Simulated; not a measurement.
# LiAgC: what a guessed cell relaxes into, part 3 of 4

Aim: relax a trial structure of LiAgC and see where it ends.

DFT PBE, scalar-relativistic, plane waves, PAW. The steps go on from the part before.

### Step 4. Another rough relaxation

The end of the coarse run is made exact in the group found at a tolerance of 0.06 Å and reduced to its primitive cell.

Input file input.yaml:

```yaml
crystal:
  lattice:
    - [3.6518232031, 0.0, 0.0]
    - [-1.8259116016, 3.162571664, 0.0]
    - [0.0, 0.0, 3.4984763951]
  atoms:
    - { symbol: Li, position: [0.0, 0.0, 0.0] }
    - { symbol: Ag, position: [0.6666666667, 0.3333333333, 0.5] }
    - { symbol: C, position: [0.3333333333, 0.6666666667, 0.5] }
basis:
  ecutwfc: 420
kpoints:
  mp_grid: { grid: [6, 6, 6] }
hamiltonian:
  xc: pbe
scf:
  occupations: { method: gaussian, width: 0.1 }
  lower_state_search: "off"
output:
  forces: true
  stress: true
  eigenvalues: true
relax:
  adjacent_minimum: "off"
  f_tol: 0.04
  max_steps: 70
  cell: { stress_tol: 0.4 }
```

Launch:

```
> dft run input.yaml --threads 1 --pin off --max-ram 2560MiB --backend cpu --events-out ev --progress --plain --runs-dir out
```

Output:

```text
Warning: RAYON_NUM_THREADS=1 ignored (pool sized by the plan → 1); use --threads N
Engine: dft, aarch64-unknown-linux-gnu
Pseudopotentials: kind: paw
Pseudopotential: Li, paw, valence charge 3, recommended cutoff 420 eV (normal), Li.paw
Pseudopotential: Ag, paw, valence charge 19, recommended cutoff 420 eV (normal), Ag.paw
Pseudopotential: C, paw, valence charge 4, recommended cutoff 420 eV (normal), C.paw
Functional definition: PBE
  parameter kappa = 0.804
  parameter beta = 0.06672455060314922
  exchange = pbe_x(kappa = kappa, mu = beta*pi^2/3)
  correlation = pbe_c(beta = beta)
Crystal: 3 atoms, lattice volume = 40.404 Å³
Basis set: ecut = 420 eV, 779 PW (Γ), exchange–correlation on 50×50×48 points (8 copies of the dense FFT grid, shifted against one another)
Bands: 17, of which v1, the nominal top of the filled ones, is band 13 counted from 1 (12 counted from 0)
Symmetry: 12 space group operations
Space group: P-6m2 (ITA 187), of the structure as read, at distance tolerance 3.4e-5 Å
k-points: 28 of 216 (time reversal used)
Non-local potential: Li, projectors of the file, l = 0: 3, l = 1: 2, l = 2: 1
Non-local potential: Ag, projectors of the file, l = 0: 3, l = 1: 2, l = 2: 2, l = 3: 1
Non-local potential: C, projectors of the file, l = 0: 2, l = 1: 2, l = 2: 1
PAW form: soft (Blöchl's): semilocal exchange-correlation on the pseudo side does not see the compensation charge
PAW one-centre angular grid: Li, 110 points (default); XC on 64 Gauss nodes
PAW one-centre angular grid: Ag, 590 points (default); XC on 64 Gauss nodes
PAW one-centre angular grid: C, 110 points (default); XC on 64 Gauss nodes
Initial density: superposition of atomic densities (neutral atoms: chi_scale 0, normalization atom), corrected by the library's trained network
Initial wavefunctions: pseudopotential atomic-orbital guess
Functional: x = pbe(κ = 0.804, μ = 0.2195149727645171), c = pbe(β = 0.06672455060314922)
SCF iter   1: F=—  HF=-8043.043221 eV  |F-HF|=—  |Δ(HF+E_count)|=         —  Δρ=5.96e-3  dr2=1.67e-2  ethr=1.77e-3  ⟨swp⟩=4.6  Hψ=1999  notcnv=0
preconditioner: auto → none  [metal: Δε(μ)=0.065 eV  Ē_g=9.999 eV  σ=0.100 eV  W_gap=0.33  n_scr=8 (ndim 8)  ℏωp=23.4 eV  f_vac=0.000  D(μ)=1.40/eV (n_scr^D=8)  sad-step TF]
SCF iter   2: F=—  HF=-8043.042503 eV  |F-HF|=—  |Δ(HF+E_count)|=   7.18e-4  Δρ=3.69e-3  dr2=7.60e-3  ethr=6.43e-5  ⟨swp⟩=1.0  Hψ=700  notcnv=0
SCF iter   3: F=—  HF=-8043.041141 eV  |F-HF|=—  |Δ(HF+E_count)|=   1.36e-3  Δρ=5.16e-4  dr2=5.25e-5  ethr=2.92e-5  ⟨swp⟩=2.1  Hψ=603  notcnv=0
SCF iter   4: F=—  HF=-8043.041162 eV  |F-HF|=—  |Δ(HF+E_count)|=   2.12e-5  Δρ=2.01e-4  dr2=1.15e-5  ethr=2.02e-7  ⟨swp⟩=2.0  Hψ=691  notcnv=0
SCF iter   5: F=—  HF=-8043.041160 eV  |F-HF|=—  |Δ(HF+E_count)|=   2.63e-6  Δρ=2.50e-5  dr2=1.81e-7  ethr=4.43e-8  ⟨swp⟩=2.0  Hψ=784  notcnv=0
SCF iter   6: F=-8043.041160 eV  HF=-8043.041160 eV  |F-HF|=4.68e-9  |Δ(HF+E_count)|=   1.12e-7  Δρ=6.26e-6  dr2=8.06e-9  ethr=3.85e-10  ⟨swp⟩=5.5  Hψ=1938  notcnv=0
SCF 1 converged in 6 iterations: F = -8043.041160 eV  dr2 = 8.06e-9
relax step   1: F+E_penalty+E_count = -8043.04115975 eV  Δ(F+E_penalty+E_count) = +0.000e0 eV  max|allowed force component| = 8.943e-17 eV/Å  Δτ_max = 0.0000 Å  P = +0.078 GPa  Ω = 40.404 Å³  (6 SCF iters, dr2 threshold 1.00e-7 eV, accepted)
Crystal: 3 atoms, lattice volume = 39.807 Å³
Basis set: ecut = 420 eV, 767 PW (Γ), exchange–correlation on 50×50×48 points (8 copies of the dense FFT grid, shifted against one another)
Initial density: handed on by an earlier stage of this run
Initial wavefunctions: those handed on with the density
iter 1 solved again at ethr=9.83e-6 eV; its pass at ethr=3.10e-3 eV (dr2=2.56e-3 eV) is discarded
SCF iter   1: F=—  HF=-8043.053126 eV  |F-HF|=—  |Δ(HF+E_count)|=         —  Δρ=3.09e-3  dr2=2.52e-3  ethr=9.83e-6  ⟨swp⟩=1.0  Hψ=2608  notcnv=0
preconditioner: auto → none  [metal: Δε(μ)=0.079 eV  Ē_g=9.973 eV  σ=0.100 eV  W_gap=0.40  n_scr=8 (ndim 8)  ℏωp=23.5 eV  f_vac=0.000  D(μ)=1.01/eV (n_scr^D=8)]
SCF iter   2: F=—  HF=-8043.052571 eV  |F-HF|=—  |Δ(HF+E_count)|=   5.55e-4  Δρ=1.05e-3  dr2=2.43e-4  ethr=9.69e-6  ⟨swp⟩=1.1  Hψ=478  notcnv=0
SCF iter   3: F=—  HF=-8043.052565 eV  |F-HF|=—  |Δ(HF+E_count)|=   6.08e-6  Δρ=1.48e-4  dr2=4.15e-6  ethr=9.34e-7  ⟨swp⟩=1.9  Hψ=542  notcnv=0
iter 4 did not close the SCF: its close was put off for the readings that it lacked (scf_convergence_deferred on its scf_iter line)
SCF iter   4: F=-8043.052567 eV  HF=-8043.052567 eV  |F-HF|=1.36e-8  |Δ(HF+E_count)|=   1.87e-6  Δρ=1.21e-5  dr2=4.97e-8  ethr=1.60e-8  ⟨swp⟩=2.5  Hψ=658  notcnv=0
iter 5 did not close the SCF: its close was put off for the readings that it lacked (scf_convergence_deferred on its scf_iter line)
SCF iter   5: F=-8043.052567 eV  HF=-8043.052567 eV  |F-HF|=1.72e-9  |Δ(HF+E_count)|=   4.66e-9  Δρ=3.30e-6  dr2=3.70e-9  ethr=1.91e-10  ⟨swp⟩=2.2  Hψ=718  notcnv=0
SCF iter   6: F=-8043.052567 eV  HF=-8043.052567 eV  |F-HF|=3.29e-10  |Δ(HF+E_count)|=  4.82e-10  Δρ=1.27e-6  dr2=4.05e-10  ethr=1.42e-11  ⟨swp⟩=1.7  Hψ=1403  notcnv=0
the search or the solves at the SCF's close seem to have found levels that the self-consistency loop had missed (the run counts 1). By its estimate they hold under 1e-12 electrons; where the run keeps them, the occupations were computed again with them
SCF 2 converged in 6 iterations: F = -8043.052567 eV  dr2 = 4.05e-10
relax step   2: F+E_penalty+E_count = -8043.05256725 eV  Δ(F+E_penalty+E_count) = -1.141e-2 eV  max|allowed force component| = 5.551e-17 eV/Å  Δτ_max = 0.0000 Å  P = +0.399 GPa  Ω = 39.807 Å³  energy of the carried Pulay correction = +5.063e-4 eV  (6 SCF iters, dr2 threshold 3.00e-7 eV, accepted)
Crystal: 3 atoms, lattice volume = 38.590 Å³
iter 1 solved again at ethr=2.03e-5 eV; its pass at ethr=3.10e-3 eV (dr2=5.27e-3 eV) is discarded
SCF iter   1: F=—  HF=-8043.086559 eV  |F-HF|=—  |Δ(HF+E_count)|=         —  Δρ=3.59e-3  dr2=5.11e-3  ethr=2.03e-5  ⟨swp⟩=2.1  Hψ=2817  notcnv=0
preconditioner: auto → none  [metal: Δε(μ)=0.157 eV  Ē_g=10.010 eV  σ=0.100 eV  W_gap=0.50  n_scr=8 (ndim 8)  ℏωp=23.9 eV  f_vac=0.000  D(μ)=0.33/eV (n_scr^D=0)]
SCF iter   2: F=—  HF=-8043.085555 eV  |F-HF|=—  |Δ(HF+E_count)|=   1.00e-3  Δρ=1.44e-3  dr2=6.28e-4  ethr=1.97e-5  ⟨swp⟩=1.5  Hψ=506  notcnv=0
SCF iter   3: F=—  HF=-8043.085509 eV  |F-HF|=—  |Δ(HF+E_count)|=   4.66e-5  Δρ=2.16e-4  dr2=7.81e-6  ethr=2.41e-6  ⟨swp⟩=1.9  Hψ=567  notcnv=0
SCF iter   4: F=—  HF=-8043.085532 eV  |F-HF|=—  |Δ(HF+E_count)|=   2.30e-5  Δρ=6.87e-5  dr2=1.38e-6  ethr=3.01e-8  ⟨swp⟩=2.2  Hψ=740  notcnv=0
iter 5 did not close the SCF: its close was put off for the readings that it lacked (scf_convergence_deferred on its scf_iter line)
SCF iter   5: F=-8043.085531 eV  HF=-8043.085531 eV  |F-HF|=2.87e-9  |Δ(HF+E_count)|=   2.64e-7  Δρ=6.38e-6  dr2=6.86e-9  ethr=5.31e-9  ⟨swp⟩=2.6  Hψ=859  notcnv=0
SCF iter   6: F=-8043.085531 eV  HF=-8043.085531 eV  |F-HF|=7.82e-11  |Δ(HF+E_count)|=   4.06e-9  Δρ=7.64e-7  dr2=6.73e-11  ethr=2.64e-11  ⟨swp⟩=1.9  Hψ=1430  notcnv=0
SCF 3 converged in 6 iterations: F = -8043.085531 eV  dr2 = 6.73e-11
relax step   3: F+E_penalty+E_count = -8043.08553127 eV  Δ(F+E_penalty+E_count) = -3.296e-2 eV  max|allowed force component| = 1.974e-16 eV/Å  Δτ_max = 0.0000 Å  P = +0.376 GPa  Ω = 38.590 Å³  energy of the carried Pulay correction = +1.525e-3 eV  (6 SCF iters, dr2 threshold 3.00e-7 eV, accepted)
[... 12 lines left out ...]
relax step   4: F+E_penalty+E_count = -8043.09779225 eV  Δ(F+E_penalty+E_count) = -1.226e-2 eV  max|allowed force component| = 2.159e-16 eV/Å  Δτ_max = 0.0000 Å  P = +0.008 GPa  Ω = 37.674 Å³  energy of the carried Pulay correction = +2.253e-3 eV  (6 SCF iters, dr2 threshold 3.00e-7 eV, accepted)
[... 13 lines left out ...]
relax step   5: F+E_penalty+E_count = -8043.10175254 eV  Δ(F+E_penalty+E_count) = -3.960e-3 eV  max|allowed force component| = 1.789e-16 eV/Å  Δτ_max = 0.0000 Å  P = +0.705 GPa  Ω = 36.987 Å³  energy of the carried Pulay correction = +2.888e-3 eV  (6 SCF iters, dr2 threshold 3.00e-7 eV, accepted)
[... 12 lines left out ...]
relax step   6: F+E_penalty+E_count = -8043.07717870 eV  Δ(F+E_penalty+E_count) = +2.457e-2 eV  max|allowed force component| = 1.419e-16 eV/Å  Δτ_max = 0.0000 Å  P = -0.690 GPa  Ω = 36.551 Å³  energy of the carried Pulay correction = +3.108e-3 eV  (6 SCF iters, dr2 threshold 3.00e-7 eV, rejected (line search))
[... 11 lines left out ...]
relax step   7: F+E_penalty+E_count = -8043.06371659 eV  Δ(F+E_penalty+E_count) = +3.804e-2 eV  max|allowed force component| = 1.172e-16 eV/Å  Δτ_max = 0.0000 Å  P = -4.646 GPa  Ω = 39.640 Å³  energy of the carried Pulay correction = +1.255e-4 eV  (7 SCF iters, rejected (line search))
[... 11 lines left out ...]
relax step   8: F+E_penalty+E_count = -8043.10378889 eV  Δ(F+E_penalty+E_count) = -2.036e-3 eV  max|allowed force component| = 1.634e-16 eV/Å  Δτ_max = 0.0000 Å  P = +0.312 GPa  Ω = 36.888 Å³  energy of the carried Pulay correction = +2.934e-3 eV  (6 SCF iters, accepted)
Basis set: ecut = 420 eV, 729 PW (Γ), exchange–correlation on 54×54×40 points (8 copies of the dense FFT grid, shifted against one another)
Initial wavefunctions: pseudopotential atomic-orbital guess (no wavefunctions were taken with the density)
iter 1 solved again at ethr=3.14e-8 eV; its pass at ethr=3.10e-3 eV (dr2=8.17e-6 eV) is discarded
SCF iter   1: F=—  HF=-8043.103984 eV  |F-HF|=—  |Δ(HF+E_count)|=         —  Δρ=3.00e-4  dr2=3.12e-6  ethr=3.14e-8  ⟨swp⟩=3.0  Hψ=3294  notcnv=0
preconditioner: auto → none  [insulator: Δε(μ)=0.131 eV  Ē_g=9.925 eV  σ=0.100 eV  W_gap=0.64  n_scr=8 (ndim 8)  ℏωp=24.5 eV  f_vac=0.000  D(μ)=0.59/eV (n_scr^D=0)  ε∞_Penn≈7.1]
SCF iter   2: F=—  HF=-8043.104036 eV  |F-HF|=—  |Δ(HF+E_count)|=   5.21e-5  Δρ=1.47e-4  dr2=7.10e-7  ethr=1.20e-8  ⟨swp⟩=2.5  Hψ=724  notcnv=0
SCF iter   3: F=—  HF=-8043.104054 eV  |F-HF|=—  |Δ(HF+E_count)|=   1.77e-5  Δρ=1.37e-5  dr2=3.23e-8  ethr=2.73e-9  ⟨swp⟩=2.1  Hψ=698  notcnv=0
iter 4 did not close the SCF: its close was put off for the readings that it lacked (scf_convergence_deferred on its scf_iter line)
SCF iter   4: F=-8043.104054 eV  HF=-8043.104054 eV  |F-HF|=7.97e-9  |Δ(HF+E_count)|=   6.52e-8  Δρ=3.92e-6  dr2=1.02e-9  ethr=1.24e-10  ⟨swp⟩=2.3  Hψ=753  notcnv=0
iter 5 did not close the SCF: its close was put off for the readings that it lacked (scf_convergence_deferred on its scf_iter line)
SCF iter   5: F=-8043.104054 eV  HF=-8043.104054 eV  |F-HF|=2.46e-11  |Δ(HF+E_count)|=   8.22e-9  Δρ=3.20e-7  dr2=9.10e-12  ethr=3.91e-12  ⟨swp⟩=2.1  Hψ=715  notcnv=0
SCF iter   6: F=-8043.104054 eV  HF=-8043.104054 eV  |F-HF|=9.09e-13  |Δ(HF+E_count)|=  2.64e-11  Δρ=4.14e-8  dr2=1.58e-13  ethr=1.00e-12  ⟨swp⟩=1.9  Hψ=1159  notcnv=0
SCF 9 converged in 6 iterations: F = -8043.104054 eV  dr2 = 1.58e-13
relax step   9: F+E_penalty+E_count = -8043.10405381 eV  Δ(F+E_penalty+E_count) = -2.649e-4 eV  max|allowed force component| = 1.727e-16 eV/Å  Δτ_max = 0.0000 Å  P = +0.292 GPa  Ω = 36.888 Å³  stress off target by 3.99e-1 GPa  SCF on the basis re-selected at this cell (its energy is not comparable with the rows above)  (6 SCF iters)
basis re-selected at this cell: Δ(F+E_penalty+E_count) = -2.649e-4 eV, ΔP = -0.019 GPa vs the last step (what re-selecting the basis moved, of the pressure what is left beyond the Pulay correction that the steps carried, after the strain that the cell walked since its last selection, with what the two solves' SCF thresholds leave and, on support functions, any second-order correction that the steps lacked; it is no measure of the basis error at this ecutwfc). The dense FFT grid was sized anew with the basis: this SCF ran on 27×27×20 points, the steps before it on 25×25×24, so part of this shift can come from that change (see relax.cell in the input reference). This SCF's stress stands 3.99e-1 GPa from its target on what of the cell is left free (relax.cell.stress_tol is 4.00e-1 GPa) and its largest allowed force component is 1.73e-16 eV/Å (relax.f_tol is 4.00e-2 eV/Å): within both
SCF converged after 6 iterations
Free energy (F): -8043.104054 eV
Harris-Foulkes:  -8043.104054 eV  (|F-HF|=9.09e-13)
Internal energy: -8043.101109 eV  (E = F + TS)
E sigma→0 (E₀):  -8043.102581 eV
Entropy (-TS):   -0.002945 eV (-0.982 meV/atom)
Fermi energy:    10.503987 eV
--- Per-component energies (eV) ---
  E_band       = -415.373438
  E_kinetic    = 629.177478
  E_local      = -3082.956589  (includes V_loc(G=0)·N_el)
  E_nonlocal   = 71.962966
  E_hartree    = 1349.439427
  E_xc         = -242.403196
  E_vxc        = -306.679557  (∫ρ·V_xc dr)
  E_paw        = -4018.826421  (= ΣΔE_a)
  E_vpaw       = -425.756929  (= ΣTr[D̂ρ^β])
  E_aug_tail   = 0.000349  (compensation charges beyond the density's cutoff)
  E_ewald      = -2749.495122
  E_smearing   = -0.002945  (= −TS)
  E_closure    = 0.000000  (closes the sum)
  Σ components = -8043.104054   (vs F -8043.104054, Δ=0.00e0)
--- Forces (eV/Å), atoms counted from 1 ---
  atom   1  Li    -0.00000000    -0.00000000     0.00000000
  atom   2  Ag     0.00000000     0.00000000     0.00000000
  atom   3  C     -0.00000000    -0.00000000     0.00000000
  max |Σ_I F_I| component: 2.59e-16 eV/Å
--- Stress (GPa, compression-positive) ---
        0.399032      -0.000000       0.000000
       -0.000000       0.399032       0.000000
        0.000000       0.000000       0.079352
  P = ⅓ Tr σ = 0.2925 GPa (2.925 kbar)
--- Band table (eV; the first three rows and the last of 28) ---
  k-point 0: bands = ["-81.9276", "-45.4164", "-45.4164", "-45.2928", "-35.1037", "-0.7766", "4.2900", "4.2900", "4.8410", "6.3572", "6.3572", "11.9053", "12.1308", "12.1308", "12.5752", "16.8174", "16.8174"]
  k-point 1: bands = ["-81.9267", "-45.4151", "-45.4151", "-45.3084", "-35.1011", "-0.5392", "4.3683", "4.3683", "5.2377", "6.1190", "6.1190", "10.6782", "12.3072", "12.3072", "12.8318", "17.3880", "17.3880"]
  k-point 2: bands = ["-81.9247", "-45.4125", "-45.4125", "-45.3397", "-35.0958", "0.0062", "4.5300", "4.5300", "5.6943", "5.6943", "6.1620", "8.7177", "12.6471", "12.6471", "13.4257", "17.4934", "18.7551"]
  k-point 27: bands = ["-81.9236", "-45.4145", "-45.4142", "-45.3545", "-35.0929", "1.2788", "4.4971", "5.2577", "5.5517", "5.6321", "7.1619", "8.1172", "9.7620", "9.7998", "12.0000", "18.5538", "18.7034"]
--- Relaxed structure (8 steps of the walk, 6 accepted, 1 SCFs on fresh bases) ---
  F+E_penalty+E_count = -8043.10405381 eV   max|allowed force component| = 1.727e-16 eV/Å   (the final SCF, on the basis selected at the relaxed cell)
  cell:  # Å, volume = 36.8876 Å³
    - [3.7920916252651957, 2.997628640263024e-11, 0.0]
    - [-1.8960458126585582, 3.284047680942891, 0.0]
    - [0.0, 0.0, 2.9620461942172254]
  atoms:
    - { symbol: Li, position: [-2.3765668358674845e-34, 1.69159973912111e-35, 0.0] }
    - { symbol: Ag, position: [0.6666666666666666, 0.33333333333333337, 0.49999999999999994] }
    - { symbol: C, position: [0.33333333333333337, 0.6666666666666666, 0.49999999999999994] }
```

It took 20 s on 1 thread of Arm Neoverse V1, shared host; peak memory 0.27 GiB.

Relaxation path:

```
step  energy from step 1 (eV/cell)  largest force component (eV/Å)  pressure (GPa)  volume (Å³)
   1                        0.0000                          0.0000            0.08        40.40
   2                       -0.0114                          0.0000            0.40        39.81
   3                       -0.0444                          0.0000            0.38        38.59
   4                       -0.0566                          0.0000            0.01        37.67
   5                       -0.0606                          0.0000            0.70        36.99
   6                       -0.0360                          0.0000           -0.69        36.55
   7                       -0.0226                          0.0000           -4.65        39.64
   8                       -0.0626                          0.0000            0.31        36.89
   9                       -0.0629                          0.0000            0.29        36.89
```

Step 1 is the start. Step 9 repeats the geometry before it on a plane-wave basis chosen anew for that cell, so its energy need not be comparable with the rows above. Steps 6, 7 were tried and not accepted.

|  | before | after | change |
| --- | --- | --- | --- |
| a (Å) | 3.652 | 3.792 | +3.8 % |
| b (Å) | 3.652 | 3.792 | +3.8 % |
| c (Å) | 3.498 | 2.962 | -15.3 % |
| volume (Å³/atom) | 13.47 | 12.30 | -8.7 % |
| shortest distance (Å) | 2.108 | 2.189 | +3.8 % |
| space group (0.01 Å) | P-6m2 | P-6m2 | same |

The run keeps the 12 symmetry operations of the start, so it could not have lowered the symmetry.

[end of part 3 of 4]
